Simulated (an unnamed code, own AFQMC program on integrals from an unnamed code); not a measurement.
# ZrC+ (doublet): quantum Monte Carlo beside coupled cluster at distance Zr1–C2 = 3.198 Å, def2-TZVP

How near does AFQMC come to the top of the ladder for ZrC+ (doublet)?

Computed with the unnamed code, Gaussian basis, and an in-house AFQMC program on its integrals; all values are calculated. Level: def2-TZVP, frozen cores.

Plan: CCSDT(Q) on ROHF; PBE (unrestricted); PBE0 (unrestricted); B3LYP (unrestricted); B2PLYP (unrestricted); Phaseless AFQMC, single-determinant trial on ROHF; CCSD(T) on UHF; CCSDT(Q) on UHF; Phaseless AFQMC, CISD trial on UHF; Phaseless AFQMC, single-determinant trial on UHF.

6 further runs of the same task are left out: 1 for a known fault of the program, 5 that didn't finish.

### 1 The geometry

The geometry derives from a PBE0/def2-TZVP stationary point (not a proven minimum). One bond is set to the value named and the two fragments are kept rigid. No spin-orbit coupling is included. Elements past krypton take def2 core potentials.

2 atoms, charge 1, spin multiplicity 2.

Atoms are counted from 1 here; the program's logs count them from 0.

No contacts short enough for the rule that draws bonds.

Coordinates:

```
Zr    0.0000    0.0000    0.0000
C     0.0000    0.0000    3.1980
```

### 2 CCSDT(Q) on ROHF

in.yaml reads:

```yaml
crystal:
  periodic: [false, false, false]
  atoms:
    - {symbol: Zr, position_ang: [0.000000, 0.000000, 0.000000]}
    - {symbol: C, position_ang: [0.000000, 0.000000, 3.198000]}
basis:
  gaussian: {orbitals: def2-TZVP}
total_charge: 1
magnetization: {spin_polarized: false, initial_magnetization: 1}
correlation: {method: ccsdt_q, electrons: outside_noble_gas}
```

Command:

```bash
> dft run in.yaml --threads 1 --pin off --events-out ev --progress --plain --max-ram 24576MiB --backend cuda --devices 0, --max-vram 18GiB
```

What it wrote:

```text
Functional definition: HF
  name "HF"
  cite "Fock, Z. Phys. 61, 126 (1930) doi:10.1007/BF01340294"
  parent pbe
  exchange = exact_x
  correlation = 0
970 factors; integrals over basis functions are off by at most 1.6e-7 eV
mean field evaluation 1: about -2243.1248 eV, gradient 7.7e1 eV
mean field evaluation 2: about -2243.1243 eV, gradient 7.7e1 eV
mean field evaluation 4: about -2260.7172 eV, gradient 4.6e1 eV
mean field evaluation 8: about -2280.9303 eV, gradient 1.4e0 eV
mean field evaluation 16: about -2280.9522 eV, gradient 1.3e-2 eV
mean field evaluation 32: about -2269.7891 eV, gradient 4.5e1 eV
mean field evaluation 64: about -2280.6724 eV, gradient 7.9e-2 eV
mean field evaluation 96: about -2280.6746 eV, gradient 3.9e-3 eV
mean field evaluation 128: about -2280.9521 eV, gradient 3.7e-2 eV
mean field evaluation 160: about -2275.1729 eV, gradient 2.5e1 eV
mean field evaluation 192: about -2280.4638 eV, gradient 2.4e-5 eV
mean field evaluation 224: about -2280.8769 eV, gradient 1.8e0 eV
mean field evaluation 256: about -2280.9522 eV, gradient 7.9e-4 eV
mean field evaluation 288: about -2280.6553 eV, gradient 1.0e0 eV
mean field evaluation 320: about -2280.9520 eV, gradient 7.3e-2 eV
mean field evaluation 352: about -2280.9057 eV, gradient 3.1e0 eV
mean field evaluation 384: about -2280.7412 eV, gradient 6.3e-1 eV
mean field evaluation 416: about -2280.3985 eV, gradient 5.6e-1 eV
mean field evaluation 448: about -2280.9441 eV, gradient 8.1e-1 eV
mean field evaluation 480: about -2280.9582 eV, gradient 1.3e-1 eV
mean field evaluation 512: about -2280.6686 eV, gradient 1.9e-1 eV
mean field evaluation 544: about -2280.6738 eV, gradient 1.4e-2 eV
mean field evaluation 576: about -2280.6798 eV, gradient 1.1e-1 eV
mean field evaluation 608: about -2280.1116 eV, gradient 4.8e0 eV
mean field evaluation 640: about -2280.2764 eV, gradient 9.2e-2 eV
mean field evaluation 672: about -2280.3340 eV, gradient 1.4e0 eV
mean field evaluation 704: about -2280.7362 eV, gradient 1.8e-1 eV
mean field evaluation 736: about -2279.7927 eV, gradient 2.5e-1 eV
mean field evaluation 768: about -2279.8513 eV, gradient 3.8e-2 eV
mean field evaluation 800: about -2279.0989 eV, gradient 8.3e-3 eV
mean field evaluation 832: about -2279.6006 eV, gradient 1.1e-1 eV
mean field evaluation 864: about -2279.6920 eV, gradient 1.7e0 eV
mean field evaluation 896: about -2279.4751 eV, gradient 9.5e-1 eV
mean field evaluation 928: about -2279.8497 eV, gradient 2.2e-1 eV
mean field evaluation 960: about -2279.3617 eV, gradient 7.2e-2 eV
mean field evaluation 992: about -2279.3623 eV, gradient 2.7e-1 eV
mean field evaluation 1024: about -2278.0950 eV, gradient 1.6e-1 eV
mean field evaluation 1056: about -2280.9522 eV, gradient 1.7e-2 eV
mean field evaluation 1088: about -2280.9471 eV, gradient 5.8e-1 eV
mean field evaluation 1120: about -2280.3267 eV, gradient 1.1e0 eV
mean field evaluation 1152: about -2280.6663 eV, gradient 3.9e-1 eV
mean field evaluation 1184: about -2280.6588 eV, gradient 1.6e-4 eV
mean field evaluation 1216: about -2280.1328 eV, gradient 1.2e-1 eV
mean field evaluation 1248: about -2280.2765 eV, gradient 2.9e-3 eV
mean field evaluation 1280: about -2279.3848 eV, gradient 6.4e-1 eV
mean field evaluation 1312: about -2279.3558 eV, gradient 2.7e-1 eV
mean field evaluation 1344: about -2279.1011 eV, gradient 1.2e0 eV
mean field evaluation 1376: about -2279.3604 eV, gradient 1.0e-1 eV
mean field evaluation 1408: about -2279.3691 eV, gradient 2.9e-1 eV
mean field evaluation 1440: about -2279.3621 eV, gradient 3.1e-1 eV
mean field evaluation 1472: about -2280.3855 eV, gradient 4.1e-4 eV
mean field evaluation 1504: about -2279.0442 eV, gradient 1.6e-3 eV
mean field evaluation 1536: about -2279.6025 eV, gradient 7.2e-3 eV
mean field evaluation 1568: about -2279.2269 eV, gradient 2.9e-4 eV
mean field evaluation 1600: about -2280.4638 eV, gradient 9.5e-4 eV
mean field evaluation 1632: about -2280.0328 eV, gradient 3.9e0 eV
mean field evaluation 1664: about -2280.6522 eV, gradient 2.8e-1 eV
mean field evaluation 1696: about -2280.6588 eV, gradient 1.9e-3 eV
mean field evaluation 1728: about -2279.1792 eV, gradient 9.1e0 eV
mean field evaluation 1760: about -2279.8147 eV, gradient 6.7e-2 eV
mean field evaluation 1792: about -2279.4052 eV, gradient 2.9e0 eV
mean field evaluation 1824: about -2280.2674 eV, gradient 3.6e-2 eV
mean field evaluation 1856: about -2279.9326 eV, gradient 4.9e0 eV
mean field evaluation 1888: about -2278.9215 eV, gradient 2.2e0 eV
mean field evaluation 1920: about -2276.7074 eV, gradient 7.0e0 eV
mean field evaluation 1952: about -2276.8065 eV, gradient 1.9e0 eV
mean field evaluation 1984: about -2279.7619 eV, gradient 9.9e-1 eV
mean field evaluation 2016: about -2280.0324 eV, gradient 5.0e0 eV
mean field evaluation 2048: about -2279.8490 eV, gradient 6.2e-3 eV
mean field evaluation 2080: about -2280.5196 eV, gradient 8.0e-1 eV
mean field evaluation 2112: about -2280.9518 eV, gradient 8.0e-2 eV
mean field evaluation 2144: about -2280.6571 eV, gradient 1.5e-1 eV
mean field evaluation 2176: about -2280.9522 eV, gradient 1.2e-2 eV
mean field evaluation 2208: about -2279.7313 eV, gradient 4.7e-1 eV
mean field evaluation 2240: about -2279.2924 eV, gradient 2.0e0 eV
mean field evaluation 2272: about -2279.8493 eV, gradient 5.8e-3 eV
mean field evaluation 2304: about -2279.0989 eV, gradient 8.5e-3 eV
mean field evaluation 2336: about -2279.2256 eV, gradient 3.5e-1 eV
mean field evaluation 2368: about -2272.4247 eV, gradient 2.2e1 eV
mean field evaluation 2400: about -2279.2999 eV, gradient 5.1e-4 eV
mean field evaluation 2432: about -2280.6806 eV, gradient 1.5e-4 eV
mean field evaluation 2464: about -2280.9522 eV, gradient 2.2e-2 eV
mean field evaluation 2496: about -2280.6584 eV, gradient 1.1e-1 eV
mean field evaluation 2528: about -2280.6588 eV, gradient 7.4e-4 eV
mean field evaluation 2560: about -2279.6926 eV, gradient 1.3e1 eV
mean field evaluation 2592: about -2279.3492 eV, gradient 4.4e-4 eV
mean field evaluation 2624: about -2279.8387 eV, gradient 1.5e0 eV
mean field evaluation 2656: about -2279.8503 eV, gradient 6.8e-2 eV
mean field evaluation 2688: about -2280.1963 eV, gradient 1.8e-1 eV
mean field evaluation 2720: about -2280.6806 eV, gradient 2.7e-2 eV
mean field evaluation 2752: about -2280.3114 eV, gradient 7.7e-1 eV
mean field evaluation 2784: about -2280.3759 eV, gradient 3.4e-2 eV
mean field evaluation 2816: about -2279.1445 eV, gradient 2.8e-1 eV
mean field evaluation 2848: about -2279.1527 eV, gradient 4.1e-1 eV
mean field evaluation 2880: about -2278.3218 eV, gradient 8.1e-1 eV
mean field evaluation 2912: about -2278.4321 eV, gradient 4.0e0 eV
mean field evaluation 2944: about -2278.5834 eV, gradient 5.2e-1 eV
mean field evaluation 2976: about -2280.2765 eV, gradient 2.3e-6 eV
mean field evaluation 3008: about -2279.2269 eV, gradient 8.3e-5 eV
mean field -2280.95220044 eV, -83.8234472813 hartree, gradient 2.5e-6 eV, S^2 0.750000; 54 other end points of the search recorded, 0 dependent functions left out
[... 35 lines left out ...]
determinant -2280.95220044 eV, -83.8234472813 hartree, with singles and doubles -2286.08593043 eV, -84.0121083786 hartree
determinant -2280.95205426 eV, -83.8234419092 hartree, with singles and doubles -2286.08611670 eV, -84.0121152240 hartree
determinant -2280.73726199 eV, -83.8155484389 hartree, with singles and doubles -2286.24555461 eV, -84.0179744592 hartree
determinant -2280.68060745 eV, -83.8134664229 hartree, with singles and doubles -2285.11224590 eV, -83.9763261323 hartree
determinant -2280.67461331 eV, -83.8132461422 hartree, with singles and doubles -2285.16124493 eV, -83.9781268132 hartree
determinant -2280.67369002 eV, -83.8132122119 hartree, with singles and doubles -2285.15785399 eV, -83.9780021984 hartree
determinant -2280.66873219 eV, -83.8130300153 hartree, with singles and doubles -2285.13213320 eV, -83.9770569769 hartree
determinant -2280.65877284 eV, -83.8126640160 hartree, with singles and doubles -2285.27161118 eV, -83.9821826980 hartree
determinant -2280.46381079 eV, -83.8054992928 hartree, with singles and doubles -2285.58036070 eV, -83.9935290337 hartree
determinant -2280.38550055 eV, -83.8026214443 hartree, with singles and doubles -2285.46568123 eV, -83.9893146411 hartree
determinant -2280.37660778 eV, -83.8022946412 hartree, with singles and doubles -2284.41744867 eV, -83.9507928050 hartree
determinant -2280.27645937 eV, -83.7986142548 hartree, with singles and doubles -2284.56195871 eV, -83.9561034510 hartree
determinant -2280.26772429 eV, -83.7982932468 hartree, with singles and doubles -2284.56896103 eV, -83.9563607813 hartree
determinant -2280.19936306 eV, -83.7957810177 hartree, with singles and doubles -2284.32458860 eV, -83.9473802602 hartree
determinant -2280.13470526 eV, -83.7934048874 hartree, with singles and doubles -2284.77075105 eV, -83.9637764278 hartree
determinant -2279.85147736 eV, -83.7829964541 hartree, with singles and doubles -2284.39775059 eV, -83.9500689140 hartree
determinant -2279.84934474 eV, -83.7829180818 hartree, with singles and doubles -2284.47969508 eV, -83.9530803182 hartree
determinant -2279.84895489 eV, -83.7829037552 hartree, with singles and doubles -2284.39939674 eV, -83.9501294085 hartree
determinant -2279.84043421 eV, -83.7825906259 hartree, with singles and doubles -2284.59428797 eV, -83.9572915292 hartree
determinant -2279.81520281 eV, -83.7816633890 hartree, with singles and doubles -2284.10690563 eV, -83.9393805587 hartree
determinant -2279.80257519 eV, -83.7811993327 hartree, with singles and doubles -2283.96476192 eV, -83.9341568736 hartree
determinant -2279.80217887 eV, -83.7811847681 hartree, with singles and doubles -2283.96366938 eV, -83.9341167236 hartree
determinant -2279.60246516 eV, -83.7738454246 hartree, with singles and doubles -2283.98275819 eV, -83.9348182244 hartree
determinant -2279.38437366 eV, -83.7658307096 hartree, with singles and doubles -2283.38614318 eV, -83.9128930271 hartree
determinant -2279.34923067 eV, -83.7645392288 hartree, with singles and doubles -2283.67166691 eV, -83.9233858307 hartree
determinant -2279.34900808 eV, -83.7645310486 hartree, with singles and doubles -2283.84329675 eV, -83.9296931109 hartree
determinant -2279.29986661 eV, -83.7627251330 hartree, with singles and doubles -2283.78333569 eV, -83.9274895828 hartree
determinant -2279.22687905 eV, -83.7600428897 hartree, with singles and doubles -2283.76442320 eV, -83.9267945614 hartree
determinant -2279.12812493 eV, -83.7564137428 hartree, with singles and doubles -2283.63672253 eV, -83.9221016483 hartree
determinant -2279.09889720 eV, -83.7553396434 hartree, with singles and doubles -2283.66359940 eV, -83.9230893553 hartree
determinant -2279.04423170 eV, -83.7533307234 hartree, with singles and doubles -2283.56422840 eV, -83.9194375381 hartree
determinant -2278.86321965 eV, -83.7466786533 hartree, with singles and doubles -2284.64583271 eV, -83.9591857635 hartree
determinant -2278.24584736 eV, -83.7239906399 hartree, with singles and doubles -2284.05307202 eV, -83.9374022098 hartree
determinant -2278.09587372 eV, -83.7184792102 hartree, with singles and doubles -2282.30966228 eV, -83.8733330836 hartree
determinant -2278.08779587 eV, -83.7181823549 hartree, with singles and doubles -2285.22314404 eV, -83.9804015634 hartree
determinant -2280.95220044 eV, -83.8234472813 hartree, with singles and doubles -2285.96743763 eV, -84.0077538486 hartree
determinant -2280.95205426 eV, -83.8234419092 hartree, with singles and doubles -2285.96734712 eV, -84.0077505225 hartree
determinant -2280.73726199 eV, -83.8155484389 hartree, with singles and doubles -2286.10732741 eV, -84.0128947030 hartree
determinant -2280.95220044 eV, -83.8234472813 hartree, with singles and doubles -2286.23713727 eV, -84.0176651274 hartree
determinant -2280.95205426 eV, -83.8234419092 hartree, with singles and doubles -2286.23709152 eV, -84.0176634461 hartree
determinant -2280.73726199 eV, -83.8155484389 hartree, with singles and doubles -2286.38333899 eV, -84.0230379415 hartree
determinant -2280.46381079 eV, -83.8054992928 hartree, with singles and doubles -2286.13753555 eV, -84.0140048316 hartree
determinant -2278.08779587 eV, -83.7181823549 hartree, with singles and doubles -2286.89424642 eV, -84.0418134435 hartree
unrestricted determinant -2284.51563661 eV, -83.9544011453 hartree, S^2 2.7119
5 core orbitals not correlated: weight in the atoms' cores, before any rotation towards them, 0.999 or more for the frozen orbitals, at most 0.000 for the correlated occupied ones
[... 1 line left out ...]
second order -8.07059635 eV of doubles, -0.01328730 eV of singles
[... 299 lines left out ...]
the amplitudes didn't converge, or were refused; trying again from first-order amplitudes
[... 299 lines left out ...]
Error: not converged in 300 cycles: update norm 3.407e-3, energy change -3.343e-2 eV, smallest ratio of the change in the update to the step in singles and doubles: 2.3e-3
```

Run time: 47 s. Hardware: 1 × NVIDIA H100 80GB HBM3 with 1 thread of AMD EPYC 7R13 (Zen 3), shared host; peak host memory 1.6 GiB.

The run did not converge; it gives no energy for the table.

### 3 PBE (unrestricted)

in.yaml reads:

```yaml
crystal:
  periodic: [false, false, false]
  atoms:
    - {symbol: Zr, position_ang: [0.000000, 0.000000, 0.000000]}
    - {symbol: C, position_ang: [0.000000, 0.000000, 3.198000]}
basis:
  gaussian: {orbitals: def2-TZVP}
total_charge: 1
magnetization: {spin_polarized: true, initial_magnetization: 1}
hamiltonian: {xc: {name: PBE}}
output: {orbitals: {seedname: orbitals}}
```

Command:

```bash
> dft run in.yaml --threads 1 --pin off --events-out ev --progress --plain --max-ram 8192MiB --backend cpu
```

What it wrote (excerpt; [...] marks lines left out):

```text
Functional definition: PBE
  name "PBE"
  cite "Perdew, Burke & Ernzerhof, Phys. Rev. Lett. 77, 3865 (1996) doi:10.1103/PhysRevLett.77.3865"
  parent pbe
[...]
501 factors; their error is unknown
[...]
mean field -2299.09861885 eV, -84.4903158576 hartree, gradient 1.3e-6 eV, S^2 2.458269; 37 other end points of the search recorded, 0 dependent functions left out
reference -2299.09865695 eV, -84.4903172579 hartree; 9, 8 occupied and 62, 63 virtual orbitals, 501 factors
Total energy: -2299.09865695 eV, -84.4903172579 hartree
```

Wall time 2 min (1 thread of AMD EPYC 7R13 (Zen 3), shared host); peak memory 1.6 GiB.

From the report: ⟨S²⟩ of the determinant 2.458 (pure doublet: 0.75). The determinant is far from a pure spin state, so its energy mixes those of several spin states (harmless only where they are near-degenerate, as at dissociation).

### 4 PBE0 (unrestricted)

Changes to in.yaml since step 3:

```diff
@@ -9,3 +9,3 @@
 magnetization: {spin_polarized: true, initial_magnetization: 1}
-hamiltonian: {xc: {name: PBE}}
+hamiltonian: {xc: {name: PBE0}}
 output: {orbitals: {seedname: orbitals}}
```

Same command.

What it wrote (excerpt; [...] marks lines left out):

```text
Functional definition: PBE0
  name "PBE0"
  cite "Adamo & Barone, J. Chem. Phys. 110, 6158 (1999) doi:10.1063/1.478522"
  cite "Perdew, Burke & Ernzerhof, Phys. Rev. Lett. 77, 3865 (1996) doi:10.1103/PhysRevLett.77.3865"
  parent pbe
[...]
579 factors; their error is unknown
[...]
mean field -2298.77357852 eV, -84.4783708459 hartree, gradient 6.6e-6 eV, S^2 2.499126; 33 other end points of the search recorded, 0 dependent functions left out
reference -2298.77360999 eV, -84.4783720023 hartree; 9, 8 occupied and 62, 63 virtual orbitals, 579 factors
Total energy: -2298.77360999 eV, -84.4783720023 hartree
```

Run time: 2.1 min. Hardware: 1 thread of AMD EPYC 7R13 (Zen 3), shared host; peak memory 1.6 GiB.

From the report: ⟨S²⟩ of the determinant 2.499 (pure doublet: 0.75). The determinant is far from a pure spin state, so its energy mixes those of several spin states (harmless only where they are near-degenerate, as at dissociation).

### 5 B3LYP (unrestricted)

Changes to in.yaml since step 4:

```diff
@@ -9,3 +9,2 @@
 magnetization: {spin_polarized: true, initial_magnetization: 1}
-hamiltonian: {xc: {name: PBE0}}
-output: {orbitals: {seedname: orbitals}}
+hamiltonian: {xc: {name: B3LYP}}
```

Same command.

What it wrote (excerpt; [...] marks lines left out):

```text
Functional definition: B3LYP
  name "B3LYP"
  cite "Stephens, Devlin, Chabalowski & Frisch, J. Phys. Chem. 98, 11623 (1994) doi:10.1021/j100096a001"
  cite "Becke, Phys. Rev. A 38, 3098 (1988) doi:10.1103/PhysRevA.38.3098"
  cite "Lee, Yang & Parr, Phys. Rev. B 37, 785 (1988) doi:10.1103/PhysRevB.37.785"
  cite "Vosko, Wilk & Nusair, Can. J. Phys. 58, 1200 (1980) doi:10.1139/p80-159"
[...]
535 factors; their error is unknown
[...]
mean field -2300.98293939 eV, -84.5595633604 hartree, gradient 9.4e-6 eV, S^2 2.443986; 39 other end points of the search recorded, 0 dependent functions left out
reference -2300.98314614 eV, -84.5595709583 hartree; 9, 8 occupied and 62, 63 virtual orbitals, 535 factors
Total energy: -2300.98314614 eV, -84.5595709583 hartree
```

It took 2.1 min on 1 thread of AMD EPYC 7R13 (Zen 3), shared host; peak memory 1.6 GiB.

From the report: ⟨S²⟩ of the determinant 2.444 (pure doublet: 0.75). The determinant is far from a pure spin state, so its energy mixes those of several spin states (harmless only where they are near-degenerate, as at dissociation).

### 6 B2PLYP (unrestricted)

Changes to in.yaml since step 5:

```diff
@@ -9,2 +9,3 @@
 magnetization: {spin_polarized: true, initial_magnetization: 1}
-hamiltonian: {xc: {name: B3LYP}}
+hamiltonian: {xc: {name: B2PLYP}}
+correlation: {electrons: outside_noble_gas}
```

The command is unchanged.

What it wrote (excerpt; [...] marks lines left out):

```text
Functional definition: B2PLYP
  name "B2PLYP"
  cite "Grimme, J. Chem. Phys. 124, 034108 (2006) doi:10.1063/1.2148954"
  cite "Becke, Phys. Rev. A 38, 3098 (1988) doi:10.1103/PhysRevA.38.3098"
  cite "Lee, Yang & Parr, Phys. Rev. B 37, 785 (1988) doi:10.1103/PhysRevB.37.785"
[...]
556 factors; integrals over basis functions are off by at most 4.4e-4 eV
[...]
mean field -2294.66276339 eV, -84.3273011765 hartree, gradient 2.4e-6 eV, S^2 2.625459; 34 other end points of the search recorded, 0 dependent functions left out
5 core orbitals not correlated: weight in the atoms' cores, before any rotation towards them, 1.000 or more for the frozen orbitals, at most 0.000 for the correlated occupied ones
reference -2294.66289530 eV, -84.3273060238 hartree; 4, 3 occupied and 62, 63 virtual orbitals, 556 factors
second order -2.79720910 eV of doubles, -0.00000000 eV of singles
Total energy: -2295.41814175 eV, -84.3550608192 hartree
```

It took 3.5 min on 1 thread of AMD EPYC 7R13 (Zen 3), shared host; peak memory 1.6 GiB.

From the report: ⟨S²⟩ of the determinant 2.625 (pure doublet: 0.75). The determinant is far from a pure spin state, so its energy mixes those of several spin states (harmless only where they are near-degenerate, as at dissociation).

[end of part 1 of 2]
